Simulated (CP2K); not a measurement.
# IrRu under changes of volume

One of the cells (13.924 Å³/atom); the others are scaled copies at fixed shape and fractional positions:

```
Ir Ru
1.0
     2.72491    0.00000    0.00000
    -1.36246    2.35984    0.00000
     0.00000    0.00000    4.33070
Ir Ru
1 1
Direct
  0.00000 0.00000 0.50000
  0.66667 0.33333 0.00000
```

The cell comes from a database or a generator and needn't be the stable form of this composition.

| Property | Result |
| --- | --- |
| Program | CP2K 2026.2 |
| Functional | PBE |
| Potentials or basis | POTENTIAL_UZH Ir GTH-PBE-q17, Ru GTH-PBE-q16; TZVP-MOLOPT-PBE-GTH basis |
| Density cutoff | 6123 eV |
| k mesh | 11 × 11 × 6 |
| Occupations | fermi-dirac, width 0.05 eV |
| Spin | no spin polarisation |

```csv
volume (Å³/atom),energy over the lowest point (meV/atom),pressure (GPa)
13.089,96.52,31.6
13.367,50.22,21.9
13.645,19.85,13.3
13.924,3.63,5.6
14.202,0.00,-1.2
14.481,7.56,-7.3
14.759,?,?
```

Question: What does the run at 14.759 Å³/atom give?

Answer: Energy over the lowest point 25.05 meV/atom; pressure -12.6 GPa.

Worked out: A Birch-Murnaghan fit of order 3 (a polynomial in V^(-2/3)) to the other rows has its minimum at 14.15 Å³/atom with B0 = V·E''(V) = 334 GPa and B' = 5.1 at fixed shape and positions, which overstates the stiffness. It gives 24.97 meV/atom at 14.759 Å³/atom, against the run's 25.05, and -dE/dV = -12.7 GPa, against -12.6.

Energies are extrapolated to zero smearing.

Caveats: the basis of atomic orbitals isn't converged, which shifts pressures, moduli and gaps.

Cost: 7 timed runs behind this (PBE single point; inputs of 2 atoms) took 98 s to 2.4 min of wall time each (median 1.8 min), on one thread of Arm Neoverse V2. Launch command: `OMP_NUM_THREADS=1 cp2k.psmp -i irru_eos.inp -o irru_eos.out`. The hosts were shared with other jobs.
